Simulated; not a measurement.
# EuNiGe3 (I4mm): the equilibrium volume, part 2 of 4

At what volume is EuNiGe3 (I4mm) free of pressure?

DFT r²SCAN, scalar-relativistic, plane waves, PAW (the target; the first runs use scalar-relativistic PBE). Earlier steps stand in the parts before.

**3. First run at r²SCAN**

Input file input.yaml:

```yaml
crystal:
  lattice:
    - [-2.1793268365, 2.1793268365, 4.9500423894]
    - [2.1793268365, -2.1793268365, 4.9500423894]
    - [2.1793268365, 2.1793268365, -4.9500423894]
  atoms:
    - { symbol: Eu, position: [0.0018725153, 0.0018725153, 0.0], spin: 7.0 }
    - { symbol: Ge, position: [0.2481340472, 0.7481340472, 0.5] }
    - { symbol: Ge, position: [0.7481340472, 0.2481340472, 0.5] }
    - { symbol: Ge, position: [0.5816171741, 0.5816171741, 0.0] }
    - { symbol: Ni, position: [0.3457432163, 0.3457432163, 0.0], spin: 0.8 }
basis:
  ecutwfc: 500
  ecutrho_ratio: 4
kpoints:
  mp_grid: { grid: [10, 10, 10] }
hamiltonian:
  xc: r2scan
scf:
  occupations: { method: gaussian, width: 0.05 }
output:
  forces: true
  stress: true
  eigenvalues: true
  populations: true
magnetization:
  spin_polarized: true
relax:
  f_tol: 0.02
  max_steps: 40
  cell: { stress_tol: 0.2, fix: [volume] }
```

Run with:

```sh
dft run input.yaml --threads 4 --pin off --max-ram 7168MiB --backend cpu --events-out ev --progress --plain --runs-dir out
```

The log of the run:

```text
Warning: RAYON_NUM_THREADS=4 ignored (pool sized by the plan → 4); use --threads N
Eu: projections on atomic orbitals take those of the free atom [Kr 4d10] 4f7 5s2 5p6 5d0 6s2, of charge +0.00 (hamiltonian.pseudopotentials.projection_atoms); the dataset's partial waves leave at most 1.0e-3 of an orbital's norm unspanned inside its sphere
Engine: dft, aarch64-unknown-linux-gnu
Pseudopotentials: kind: paw
Pseudopotential: Eu, paw, valence charge 17, recommended cutoff 500 eV (meta_gga), Eu.paw
Pseudopotential: Ge, paw, valence charge 14, recommended cutoff 500 eV (meta_gga), Ge.paw
Pseudopotential: Ni, paw, valence charge 18, recommended cutoff 500 eV (meta_gga), Ni.paw
Functional definition: r2SCAN
  parameter k0 = 0.174
  parameter k1 = 0.065
  parameter a1 = 4.9479
  exchange = r2scan_x(k0 = k0, k1 = k1, a1 = a1)
  correlation = r2scan_c
Crystal: 5 atoms, lattice volume = 94.040 Å³
Basis set: ecut = 500 eV, 2395 PW (Γ), exchange–correlation on 180×180×180 points (64 copies of the dense FFT grid, shifted against one another)
Bands: 51, of which v1, the nominal top of the filled ones, is band 39 counted from 1 (38 counted from 0)
Symmetry: 8 space group operations
Space group: I4mm (ITA 107), of the structure as read, at distance tolerance 4.5e-5 Å
Magnetic group: BNS 107.227 (UNI 887), of the structure as read, at distance tolerance 4.5e-5 Å
k-points: 102 of 1000 (time reversal used)
Non-local potential: Eu, projectors of the file, l = 0: 3, l = 1: 2, l = 2: 2, l = 3: 3
Non-local potential: Ge, projectors of the file, l = 0: 2, l = 1: 2, l = 2: 3, l = 3: 1
Non-local potential: Ni, projectors of the file, l = 0: 3, l = 1: 2, l = 2: 3, l = 3: 1
PAW form: soft (Blöchl's): semilocal exchange-correlation on the pseudo side does not see the compensation charge
PAW frozen core: Eu, regenerated for the run's functional (the file was generated under x = pbe(κ = 0.804, μ = 0.2195149727645171), c = pbe(β = 0.06672455060314922))
PAW frozen core: Ge, regenerated for the run's functional (the file was generated under x = pbe(κ = 0.804, μ = 0.2195149727645171), c = pbe(β = 0.06672455060314922))
PAW frozen core: Ni, regenerated for the run's functional (the file was generated under x = pbe(κ = 0.804, μ = 0.2195149727645171), c = pbe(β = 0.06672455060314922))
PAW one-centre angular grid: Eu, 2702 points (default); XC on 160 Gauss nodes
PAW one-centre angular grid: Ge, 590 points (default); XC on 160 Gauss nodes
PAW one-centre angular grid: Ni, 590 points (default); XC on 160 Gauss nodes
Initial density: superposition of atomic densities (chi_scale 0.1, normalization cell)
Starting moments: Σ|m| = 7.8 μB on 2 of 5 sites
Initial wavefunctions: pseudopotential atomic-orbital guess
Functional: x = r2scan, c = r2scan; τ floored in thin density (d = 2e-4 eV/Å³)
iter 1 solved again at ethr=1.69e-3 eV; its pass at ethr=3.10e-3 eV (dr2=1.30e0 eV) is discarded
SCF iter   1: F=—  HF=-27534.262215 eV  |F-HF|=—  |Δ(HF+E_count)|=         —  Δρ=3.64e-2 (↑2.90e-2 ↓3.64e-2)  dr2=1.90e0  dr2_τ=1.25e-2  dr2_m=5.75e-1  M=6.917 μB ∫|m|=7.250 μB  β_m=1.00  ethr=1.69e-3  ⟨swp⟩=2.9  Hψ=54926  notcnv=0
Mixer restart at iter 1: flushing history
preconditioner: auto → Kerker (q_TF=auto, 2.639 Å⁻¹)  [metal: Δε(μ)=0.007 eV  Ē_g=18.714 eV  σ=0.050 eV  W_gap=0.08  n_scr=32 (ndim 8)  ℏωp=31.3 eV  f_vac=0.000  D(μ)=4.12/eV (n_scr^D=32)]
spin=Collinear: Kerker preconditioning applied to the charge; magnetization (m = ρ↑ − ρ↓) channel mixes plain (no charge-response kernel on spin).
SCF iter   2: F=—  HF=-27534.966212 eV  |F-HF|=—  |Δ(HF+E_count)|=   7.04e-1  Δρ=1.28e-2 (↑1.28e-2 ↓1.24e-2)  dr2=9.21e-1  dr2_τ=5.18e-3  dr2_m=3.65e-3  M=6.831 μB ∫|m|=7.289 μB  β_m=1.00  ethr=1.69e-3  ⟨swp⟩=3.0  Hψ=23142  notcnv=0  defer=661  κ⁻¹=1.0e0(r=1)
SCF iter   3: F=—  HF=-27535.827012 eV  |F-HF|=—  |Δ(HF+E_count)|=   8.61e-1  Δρ=1.72e-2 (↑1.01e-2 ↓1.72e-2)  dr2=1.10e0  dr2_τ=1.13e-3  dr2_m=2.13e-2  M=6.793 μB ∫|m|=7.248 μB  β_m=1.00  ethr=1.20e-3  ⟨swp⟩=2.1  Hψ=13901  notcnv=0  defer=666  κ⁻¹=1.2e-1(r=2)
SCF iter   4: F=—  HF=-27536.220686 eV  |F-HF|=—  |Δ(HF+E_count)|=   3.94e-1  Δρ=1.56e-2 (↑8.53e-3 ↓1.56e-2)  dr2=9.00e-1  dr2_τ=8.42e-4  dr2_m=2.30e-2  M=6.790 μB ∫|m|=7.228 μB  β_m=1.00  ethr=1.20e-3  ⟨swp⟩=2.0  Hψ=12248  notcnv=0  defer=668  κ⁻¹=1.2e-2(r=3)
SCF iter   5: F=—  HF=-27536.501649 eV  |F-HF|=—  |Δ(HF+E_count)|=   2.81e-1  Δρ=7.18e-3 (↑7.18e-3 ↓5.28e-3)  dr2=9.55e-2  dr2_τ=4.20e-4  dr2_m=1.90e-3  M=6.811 μB ∫|m|=7.121 μB  β_m=1.00  ethr=1.17e-3  ⟨swp⟩=3.1  Hψ=20215  notcnv=0  defer=706  κ⁻¹=2.9e-4(r=4)
SCF iter   6: F=—  HF=-27536.750377 eV  |F-HF|=—  |Δ(HF+E_count)|=         —  Δρ=5.57e-3 (↑5.57e-3 ↓3.27e-3)  dr2=4.31e-2  dr2_τ=3.39e-4  dr2_m=6.78e-3  M=6.797 μB ∫|m|=7.074 μB  β_m=1.00  ethr=1.24e-4  ⟨swp⟩=2.3  Hψ=21621  notcnv=0  defer=796
Mixer restart at iter 6: flushing history
SCF iter   7: F=—  HF=-27536.780023 eV  |F-HF|=—  |Δ(HF+E_count)|=   2.96e-2  Δρ=4.59e-3 (↑4.59e-3 ↓3.46e-3)  dr2=4.55e-2  dr2_τ=2.00e-4  dr2_m=3.79e-4  M=6.806 μB ∫|m|=7.069 μB  β_m=1.00  ethr=5.60e-5  ⟨swp⟩=2.0  Hψ=11719  notcnv=0  defer=796  κ⁻¹=1.0e0(r=1)
SCF iter   8: F=—  HF=-27536.804977 eV  |F-HF|=—  |Δ(HF+E_count)|=   2.50e-2  Δρ=3.92e-3 (↑3.92e-3 ↓2.98e-3)  dr2=3.72e-2  dr2_τ=1.73e-4  dr2_m=2.52e-4  M=6.808 μB ∫|m|=7.067 μB  β_m=1.00  ethr=5.60e-5  ⟨swp⟩=2.0  Hψ=12053  notcnv=0  defer=796  κ⁻¹=4.9e-2(r=2)
SCF iter   9: F=—  HF=-27536.868787 eV  |F-HF|=—  |Δ(HF+E_count)|=   6.38e-2  Δρ=1.40e-3 (↑1.40e-3 ↓1.18e-3)  dr2=1.22e-2  dr2_τ=2.15e-5  dr2_m=4.01e-5  M=6.817 μB ∫|m|=7.079 μB  β_m=1.00  ethr=4.82e-5  ⟨swp⟩=2.9  Hψ=20730  notcnv=0  defer=796  κ⁻¹=2.3e-3(r=3)
SCF iter  10: F=—  HF=-27536.865743 eV  |F-HF|=—  |Δ(HF+E_count)|=   3.04e-3  Δρ=8.79e-4 (↑8.74e-4 ↓8.79e-4)  dr2=2.27e-3  dr2_τ=8.23e-6  dr2_m=3.06e-6  M=6.814 μB ∫|m|=7.082 μB  β_m=1.00  ethr=1.59e-5  ⟨swp⟩=2.2  Hψ=15819  notcnv=0  defer=840  κ⁻¹=2.0e-3(r=4)
SCF iter  11: F=—  HF=-27536.867522 eV  |F-HF|=—  |Δ(HF+E_count)|=   1.78e-3  Δρ=1.05e-3 (↑1.05e-3 ↓9.27e-4)  dr2=2.84e-3  dr2_τ=3.43e-6  dr2_m=5.18e-6  M=6.810 μB ∫|m|=7.077 μB  β_m=1.00  ethr=2.95e-6  ⟨swp⟩=2.0  Hψ=20165  notcnv=0  defer=939  κ⁻¹=3.2e-4(r=5)
SCF iter  12: F=—  HF=-27536.867847 eV  |F-HF|=—  |Δ(HF+E_count)|=   3.25e-4  Δρ=5.18e-4 (↑5.18e-4 ↓5.17e-4)  dr2=8.79e-4  dr2_τ=2.04e-6  dr2_m=6.65e-6  M=6.809 μB ∫|m|=7.076 μB  β_m=1.00  ethr=2.95e-6  ⟨swp⟩=1.8  Hψ=10999  notcnv=0  defer=939  κ⁻¹=3.0e-4(r=6)
SCF iter  13: F=—  HF=-27536.867883 eV  |F-HF|=—  |Δ(HF+E_count)|=   3.54e-5  Δρ=4.19e-4 (↑4.19e-4 ↓3.74e-4)  dr2=4.07e-4  dr2_τ=1.02e-6  dr2_m=3.35e-6  M=6.806 μB ∫|m|=7.075 μB  β_m=1.00  ethr=1.14e-6  ⟨swp⟩=2.0  Hψ=16479  notcnv=0  defer=938  κ⁻¹=2.5e-4(r=7)
SCF iter  14: F=—  HF=-27536.868014 eV  |F-HF|=—  |Δ(HF+E_count)|=   1.31e-4  Δρ=1.53e-4 (↑1.53e-4 ↓9.57e-5)  dr2=4.23e-5  dr2_τ=2.28e-7  dr2_m=1.28e-6  M=6.805 μB ∫|m|=7.075 μB  β_m=1.00  ethr=5.29e-7  ⟨swp⟩=2.0  Hψ=15355  notcnv=0  defer=939  κ⁻¹=2.4e-4(r=8)
SCF iter  15: F=—  HF=-27536.868068 eV  |F-HF|=—  |Δ(HF+E_count)|=   5.41e-5  Δρ=8.69e-5 (↑8.69e-5 ↓4.07e-5)  dr2=1.51e-5  dr2_τ=3.87e-8  dr2_m=1.37e-6  M=6.803 μB ∫|m|=7.074 μB  β_m=1.00  ethr=5.49e-8  ⟨swp⟩=2.0  Hψ=15608  notcnv=0  defer=939  κ⁻¹=3.4e-5(r=8)
SCF iter  16: F=—  HF=-27536.868073 eV  |F-HF|=—  |Δ(HF+E_count)|=   4.59e-6  Δρ=1.31e-4 (↑1.31e-4 ↓1.26e-4)  dr2=4.48e-5  dr2_τ=3.53e-8  dr2_m=1.15e-6  M=6.803 μB ∫|m|=7.074 μB  β_m=1.00  ethr=1.96e-8  ⟨swp⟩=2.0  Hψ=17438  notcnv=0  defer=939  κ⁻¹=1.2e-5(r=8)
SCF iter  17: F=—  HF=-27536.868081 eV  |F-HF|=—  |Δ(HF+E_count)|=   8.31e-6  Δρ=7.70e-5 (↑6.63e-5 ↓7.70e-5)  dr2=1.19e-5  dr2_τ=1.41e-8  dr2_m=1.98e-7  M=6.803 μB ∫|m|=7.074 μB  β_m=1.00  ethr=1.96e-8  ⟨swp⟩=2.0  Hψ=17456  notcnv=0  defer=939  κ⁻¹=8.6e-6(r=8)
SCF iter  18: F=—  HF=-27536.868082 eV  |F-HF|=—  |Δ(HF+E_count)|=   1.18e-6  Δρ=3.26e-5 (↑3.26e-5 ↓1.37e-5)  dr2=1.67e-6  dr2_τ=6.21e-9  dr2_m=1.66e-7  M=6.803 μB ∫|m|=7.074 μB  β_m=1.00  ethr=1.55e-8  ⟨swp⟩=2.0  Hψ=12266  notcnv=0  defer=939  κ⁻¹=1.9e-5(r=8)
SCF iter  19: F=—  HF=-27536.868084 eV  |F-HF|=—  |Δ(HF+E_count)|=   1.96e-6  Δρ=6.82e-6 (↑6.82e-6 ↓6.20e-6)  dr2=7.45e-8  dr2_τ=7.10e-10  dr2_m=6.81e-9  M=6.803 μB ∫|m|=7.074 μB  β_m=1.00  ethr=2.18e-9  ⟨swp⟩=2.0  Hψ=18261  notcnv=0  defer=939  κ⁻¹=3.8e-6(r=8)
SCF iter  20: F=—  HF=-27536.868084 eV  |F-HF|=—  |Δ(HF+E_count)|=   6.87e-8  Δρ=6.51e-6 (↑6.51e-6 ↓5.41e-6)  dr2=6.09e-8  dr2_τ=4.00e-10  dr2_m=5.09e-9  M=6.803 μB ∫|m|=7.074 μB  β_m=1.00  ethr=9.67e-11  ⟨swp⟩=2.0  Hψ=13457  notcnv=0  defer=939  κ⁻¹=2.1e-6(r=8)
SCF iter  21: F=—  HF=-27536.868085 eV  |F-HF|=—  |Δ(HF+E_count)|=   1.75e-7  Δρ=5.19e-6 (↑3.98e-6 ↓5.19e-6)  dr2=3.02e-8  dr2_τ=1.32e-10  dr2_m=1.07e-9  M=6.803 μB ∫|m|=7.074 μB  β_m=1.00  ethr=7.91e-11  ⟨swp⟩=2.0  Hψ=18278  notcnv=0  defer=939  κ⁻¹=4.6e-6(r=8)
SCF iter  22: F=—  HF=-27536.868085 eV  |F-HF|=—  |Δ(HF+E_count)|=   3.07e-8  Δρ=2.70e-6 (↑2.70e-6 ↓1.18e-6)  dr2=1.18e-8  dr2_τ=3.97e-11  dr2_m=1.01e-9  M=6.803 μB ∫|m|=7.074 μB  β_m=1.00  ethr=3.92e-11  ⟨swp⟩=2.0  Hψ=18261  notcnv=0  defer=939  κ⁻¹=1.2e-5(r=8)
SCF iter  23: F=-27536.868085 eV  HF=-27536.868085 eV  |F-HF|=8.68e-8  |Δ(HF+E_count)|=   2.28e-8  Δρ=8.41e-6 (↑8.41e-6 ↓3.23e-6)  dr2=9.77e-8  dr2_τ=4.71e-11  dr2_m=1.37e-8  M=6.803 μB ∫|m|=7.074 μB  ethr=1.54e-11  ⟨swp⟩=9.7  Hψ=48218  notcnv=0
SCF 1 converged in 23 iterations: F = -27536.868085 eV  dr2 = 9.77e-8
relax step   1: F+E_penalty+E_count = -27536.86808455 eV  Δ(F+E_penalty+E_count) = +0.000e0 eV  max|allowed force component| = 7.149e-2 eV/Å  Δτ_max = 0.0000 Å  P = -2.013 GPa  Ω = 94.040 Å³  fix = [volume]  reactions: volume -2.013 GPa  (23 SCF iters, dr2 threshold 1.00e-7 eV, accepted)
[... 21 lines left out ...]
relax step   2: F+E_penalty+E_count = -27536.86873239 eV  Δ(F+E_penalty+E_count) = -6.478e-4 eV  max|allowed force component| = 3.335e-2 eV/Å  Δτ_max = 0.0138 Å  P = -1.996 GPa  Ω = 94.040 Å³  energy of the carried Pulay correction = +3.478e-17 eV  fix = [volume]  reactions: volume -1.996 GPa  (13 SCF iters, dr2 threshold 3.19e-7 eV, accepted)
[... 16 lines left out ...]
relax step   3: F+E_penalty+E_count = -27536.86886272 eV  Δ(F+E_penalty+E_count) = -1.303e-4 eV  max|allowed force component| = 1.190e-2 eV/Å  Δτ_max = 0.0051 Å  P = -2.003 GPa  Ω = 94.040 Å³  fix = [volume]  reactions: volume -2.003 GPa  (12 SCF iters, dr2 threshold 6.95e-8 eV, accepted)
[... 19 lines left out ...]
relax step   4: F+E_penalty+E_count = -27536.86885110 eV  Δ(F+E_penalty+E_count) = +1.161e-5 eV  max|allowed force component| = 1.189e-2 eV/Å  Δτ_max = 0.0000 Å  P = -2.002 GPa  Ω = 94.040 Å³  fix = [volume]  reactions: volume -2.002 GPa  stress off target by 1.35e-2 GPa on what of the cell is left free  SCF on the basis re-selected at this cell (its energy is not comparable with the rows above)  (14 SCF iters)
basis re-selected at this cell: Δ(F+E_penalty+E_count) = +1.161e-5 eV, ΔP = +0.000 GPa vs the last step (what re-selecting the basis moved, of the pressure what is left beyond the Pulay correction that the steps carried, after the strain that the cell walked since its last selection, with what the two solves' SCF thresholds leave and, on support functions, any second-order correction that the steps lacked; it is no measure of the basis error at this ecutwfc). This SCF's stress stands 1.35e-2 GPa from its target on what of the cell is left free (relax.cell.stress_tol is 2.00e-1 GPa) and its largest allowed force component is 1.19e-2 eV/Å (relax.f_tol is 2.00e-2 eV/Å): within both
SCF converged after 14 iterations
Stability not checked: this state was not tested for a lower state beside it, because the mixer in use, unlike msr1, does not test its closes by its own steps (another_mixer; see scf.mixing.algorithm and scf.lower_state_search)
Magnetization: 6.7985 μB (41.8993 up, 35.1007 down)
Absolute magnetization: 7.0734 μB (∫|ρ↑−ρ↓|, with the PAW one-centre terms)
Spin contamination: 0.1365 ħ² per cell (⟨S²⟩ above its minimum at these occupations)
Per-site moments (μB) at R_I (Å): [(6.763142072925099, 1.3126392657260957), (-0.01693931453598704, 0.9840228385126648), (-0.01693931453598693, 0.9840228385126648), (-0.011275462634248841, 0.9650927229404527), (-0.03898985872894966, 0.9650927229404527)]
Free energy (F): -27536.868851 eV
Harris-Foulkes:  -27536.868851 eV  (|F-HF|=1.53e-10)
Internal energy: -27536.865364 eV  (E = F + TS)
E sigma→0 (E₀):  -27536.867108 eV
Entropy (-TS):   -0.003487 eV (-0.697 meV/atom)
Fermi energy:    12.947493 eV
--- Per-component energies (eV) ---
  E_band       = -671.978448
  E_kinetic    = 972.082147
  E_local      = -12700.296791  (includes V_loc(G=0)·N_el)
  E_nonlocal   = 2365.726555
  E_hartree    = 5479.866670
  E_xc         = -460.272777
  E_vxc        = -551.324466  (∫ρ·V_xc dr)
  E_paw        = -14149.858264  (= ΣΔE_a)
  E_vpaw       = -1751.706285  (= ΣTr[D̂ρ^β])
  E_aug_tail   = 0.000281  (compensation charges beyond the density's cutoff)
  E_vtau       = 33.807848  (kinetic-family band-sum trace: ∫τ·v_τ [+ j·A + Jᵃ·Aᵃ] dr)
  E_ewald      = -9040.836563
  E_core_change = -3.276622  (= ΣΔE_core)
  E_smearing   = -0.003487  (= −TS)
  E_closure    = 0.000000  (closes the sum)
  Σ components = -27536.868851   (vs F -27536.868851, Δ=0.00e0)
--- Forces (eV/Å), atoms counted from 1 ---
  atom   1  Eu     0.00000000     0.00000000    -0.00333582
  atom   2  Ge    -0.00000000     0.00000000     0.00028637
  atom   3  Ge     0.00000000     0.00000000     0.00028637
  atom   4  Ge     0.00000000    -0.00000000     0.01188788
  atom   5  Ni     0.00000000    -0.00000000    -0.00912511
  max |Σ_I F_I| component: 3.15e-7 eV/Å
--- Stress (GPa, compression-positive) ---
       -2.009094       0.000000       0.000000
        0.000000      -2.009094       0.000000
       -0.000000       0.000000      -1.988826
  P = ⅓ Tr σ = -2.0023 GPa (-20.023 kbar)
--- Band table (eV; the first three rows and the last of 204) ---
  k-point 0 ↑: bands = ["-94.0651", "-53.0147", "-53.0147", "-52.9489", "-29.7245", "-12.3204", "-12.3129", "-12.2893", "-12.2893", "-12.2615", "-12.2063", "-12.1978", "-12.1839", "-12.1758", "-12.1758", "-12.1629", "-12.1251", "-12.1158", "-12.1068", "-12.1068", "-7.9376", "-7.8594", "-7.8594", "0.2501", "5.6402", "6.4077", "8.6183", "8.6183", "8.8184", "10.4086", "10.7198", "10.7873", "11.3701", "11.3701", "12.1944", "12.1944", "12.5249", "12.5249", "12.5320", "12.5884", "12.5968", "13.1655", "13.4645", "13.4645", "14.2186", "16.1455", "17.0971", "17.6214", "17.6214", "18.2468", "18.2980"]
[... 3 lines left out ...]
--- Relaxed structure (3 steps of the walk, 3 accepted, 1 SCFs on fresh bases) ---
  F+E_penalty+E_count = -27536.86885110 eV   max|allowed force component| = 1.189e-2 eV/Å   (the final SCF, on the basis selected at the relaxed cell)
  cell:  # Å, volume = 94.0402 Å³
    - [-2.1807283047034036, 2.1807283047034036, 4.943682039212543]
    - [2.1807283047034036, -2.1807283047034036, 4.943682039212543]
    - [2.1807283047034036, 2.1807283047034036, -4.943682039212543]
  atoms:
    - { symbol: Eu, position: [0.0027465978756438794, 0.0027465978756438794, -4.6335049561040405e-35] }
    - { symbol: Ge, position: [0.24763120945181247, 0.7476312094518123, 0.49999999999999994] }
    - { symbol: Ge, position: [0.7476312094518123, 0.24763120945181247, 0.49999999999999994] }
    - { symbol: Ge, position: [0.5820595635953314, 0.5820595635953314, 8.240519199748723e-34] }
    - { symbol: Ni, position: [0.3454324197253999, 0.3454324197253999, -7.81333770715171e-34] }
--- Löwdin populations: 5 sites ---
  site symbol       q [e]    m [muB]
     0     Eu     17.0069     6.9445
     1     Ge     14.1141    -0.0379
     2     Ge     14.1141    -0.0379
     3     Ge     14.0955    -0.0326
     4     Ni     17.4339    -0.0370
  spilling = 0.003060 (of n_electrons = 77.000000)
```

Run time: 7.1 min. Hardware: 4 threads of Arm Neoverse V2, shared host; peak memory 1.4 GiB.

Relaxation path:

```
step  energy from step 1 (meV/atom)  largest force component (eV/Å)  pressure (GPa)  volume (Å³/atom)
   1                            0.0                           0.071           -2.01            18.808
   2                           -0.1                           0.033           -2.00            18.808
   3                           -0.2                           0.012           -2.00            18.808
   4                           -0.2                           0.012           -2.00            18.808
```

Step 1 is the start. Step 4 repeats the geometry before it on a plane-wave basis chosen anew for the final cell, which leaves the energy as it was.

This gives: volume 18.808 Å³/atom, pressure -2.00 GPa, no gap, spin moments in the atoms' spheres Eu 6.76 μB.

[end of part 2 of 4]
